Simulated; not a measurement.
# Na3Cl: structure types compared, part 2 of 4

2 trial structures of Na3Cl are relaxed, then compared.

DFT PBE, scalar-relativistic, plane waves, PAW.

## 5. Relaxation repeated from the new cell (candidate A)

input.yaml reads:

```yaml
crystal:
  lattice:
    - [6.3125721776, 0.0, 0.0]
    - [0.0, 6.3125721776, 0.0]
    - [0.0, 0.0, 6.3125721776]
  atoms:
    - { symbol: Na, position: [0.0, 0.5, 0.25] }
    - { symbol: Na, position: [0.0, 0.5, 0.75] }
    - { symbol: Na, position: [0.25, 0.0, 0.5] }
    - { symbol: Na, position: [0.75, 0.0, 0.5] }
    - { symbol: Na, position: [0.5, 0.75, 0.0] }
    - { symbol: Na, position: [0.5, 0.25, 0.0] }
    - { symbol: Cl, position: [0.0, 0.0, 0.0] }
    - { symbol: Cl, position: [0.5, 0.5, 0.5] }
basis:
  ecutwfc: 420
kpoints:
  mp_grid: { grid: [6, 6, 6] }
hamiltonian:
  xc: pbe
scf:
  occupations: { method: gaussian, width: 0.1 }
output:
  forces: true
  stress: true
  eigenvalues: true
relax:
  adjacent_minimum: "off"
  f_tol: 0.01
  max_steps: 80
  cell: { stress_tol: 0.05 }
```

Started as:

```console
$ dft run input.yaml --threads 1 --pin off --max-ram 2560MiB --backend cpu --events-out ev --progress --plain --runs-dir out
```

Output, shortened:

```text
Warning: RAYON_NUM_THREADS=1 ignored (pool sized by the plan → 1); use --threads N
[...]
Pseudopotentials: kind: paw
Pseudopotential: Na, paw, valence charge 9, recommended cutoff 420 eV (normal), Na.paw
Pseudopotential: Cl, paw, valence charge 7, recommended cutoff 420 eV (normal), Cl.paw
Functional definition: PBE
[...]
Crystal: 8 atoms, lattice volume = 251.547 Å³
[...]
  cell:  # Å, volume = 251.5470 Å³
    - [6.3125721776, 0.0, 0.0]
    - [0.0, 6.3125721776, 0.0]
    - [0.0, 0.0, 6.3125721776]
  atoms:
    - { symbol: Na, position: [0.0, 0.5, 0.25] }
    - { symbol: Na, position: [0.0, 0.5, 0.75] }
    - { symbol: Na, position: [0.25, 0.0, 0.5] }
    - { symbol: Na, position: [0.75, 0.0, 0.5] }
    - { symbol: Na, position: [0.5, 0.75, 0.0] }
    - { symbol: Na, position: [0.5, 0.25, 0.0] }
    - { symbol: Cl, position: [0.0, 0.0, 0.0] }
    - { symbol: Cl, position: [0.5, 0.5, 0.5] }
```

Wall time 21 s (1 thread of Intel Xeon Platinum 8488C (Sapphire Rapids), shared host); peak memory 0.54 GiB.

The steps of the relaxation:

| step | E - E(step 1) (eV/cell) | largest force component (eV/Å) | pressure (GPa) | volume (Å³) |
| --- | --- | --- | --- | --- |
| 1 | 0.0000 | 0.0000 | 0.05 | 251.55 |
| 2 | 0.0000 | 0.0000 | 0.05 | 251.55 |

Step 1 is the start. Step 2 repeats the geometry before it on a plane-wave basis chosen anew for that cell, so its energy need not be comparable with the rows above.

|  | before | after | change |
| --- | --- | --- | --- |
| a (Å) | 6.313 | 6.313 | 0.0 % |
| b (Å) | 6.313 | 6.313 | 0.0 % |
| c (Å) | 6.313 | 6.313 | 0.0 % |
| volume (Å³/atom) | 31.44 | 31.44 | 0.0 % |
| shortest distance (Å) | 3.156 | 3.156 | 0.0 % |
| space group (0.01 Å) | Pm-3n | Pm-3n | same |

Forces and stress were held to the start's 48 operations: a distortion of lower symmetry was not tested.

## 6. Changing settings: ecutrho_ratio 9

Changes to input.yaml since step 5:

```diff
@@ -16,2 +16,3 @@
   ecutwfc: 420
+  ecutrho_ratio: 9
 kpoints:
@@ -24,4 +25,4 @@
   forces: true
+  eigenvalues: true
   stress: true
-  eigenvalues: true
 relax:
```

Started as:

```console
$ dft run input.yaml --threads 1 --pin off --max-ram 2560MiB --backend cpu --events-out ev --progress --plain --runs-dir out
```

Output, shortened:

```text
Warning: RAYON_NUM_THREADS=1 ignored (pool sized by the plan → 1); use --threads N
[...]
[... 4 set-up lines as earlier in the session ...]
[...]
Crystal: 8 atoms, lattice volume = 251.547 Å³
[...]
  cell:  # Å, volume = 251.5470 Å³
    - [6.3125721776, 0.0, 0.0]
    - [0.0, 6.3125721776, 0.0]
    - [0.0, 0.0, 6.3125721776]
  atoms:
    - { symbol: Na, position: [0.0, 0.5, 0.25] }
    - { symbol: Na, position: [0.0, 0.5, 0.75] }
    - { symbol: Na, position: [0.25, 0.0, 0.5] }
    - { symbol: Na, position: [0.75, 0.0, 0.5] }
    - { symbol: Na, position: [0.5, 0.75, 0.0] }
    - { symbol: Na, position: [0.5, 0.25, 0.0] }
    - { symbol: Cl, position: [0.0, 0.0, 0.0] }
    - { symbol: Cl, position: [0.5, 0.5, 0.5] }
```

It took 21 s on 1 thread of Intel Xeon Platinum 8488C (Sapphire Rapids), shared host; peak memory 0.7 GiB.

```tsv
run	ending	energy change	pressure (GPa)	gap (eV)	force (eV/Å)	cycles	time
step 5	converged	0	0.0	0.00	0.00	-	21 s
variant	converged	0.0 meV/atom	0.0	0.00	0.00	-	21 s
```

Changing the numerical grids leaves the energy as it was (0.0 meV/atom).

## 7. Reference for the rattle test (candidate A)

Changes to input.yaml since step 5:

```diff
@@ -17,3 +17,3 @@
 kpoints:
-  mp_grid: { grid: [6, 6, 6] }
+  mp_grid: { grid: [4, 4, 4] }
 hamiltonian:
@@ -26,6 +26 @@
   eigenvalues: true
-relax:
-  adjacent_minimum: "off"
-  f_tol: 0.01
-  max_steps: 80
-  cell: { stress_tol: 0.05 }
```

Started as:

```console
$ dft run input.yaml --threads 1 --pin off --max-ram 2560MiB --backend cpu --events-out ev --progress --plain --runs-dir out
```

Output, shortened:

```text
[...]
SCF converged after 7 iterations
Free energy (F): -11081.418835 eV
[...]
E sigma→0 (E₀):  -11081.400092 eV
Entropy (-TS):   -0.037485 eV (-4.686 meV/atom)
Fermi energy:    2.981282 eV
[...]
--- Forces (eV/Å), atoms counted from 1 ---
  atom   1  Na     0.00000000    -0.00000000    -0.00000000
  atom   2  Na     0.00000000     0.00000000    -0.00000000
  atom   3  Na     0.00000000     0.00000000     0.00000000
[...]
  atom   5  Na    -0.00000000     0.00000000     0.00000000
  atom   6  Na     0.00000000    -0.00000000     0.00000000
  atom   7  Cl     0.00000000     0.00000000    -0.00000000
  atom   8  Cl     0.00000000    -0.00000000     0.00000000
[...]
--- Stress (GPa, compression-positive) ---
        0.019747       0.000000       0.000000
        0.000000       0.019747      -0.000000
        0.000000       0.000000       0.019747
  P = ⅓ Tr σ = 0.0197 GPa (0.197 kbar)
--- Band table (eV; the first three rows and the last of 10) ---
[...]
```

Wall time 5.3 s (1 thread of Intel Xeon Platinum 8488C (Sapphire Rapids), shared host); peak memory 0.48 GiB.

(Part 2 of 4 ends here.)
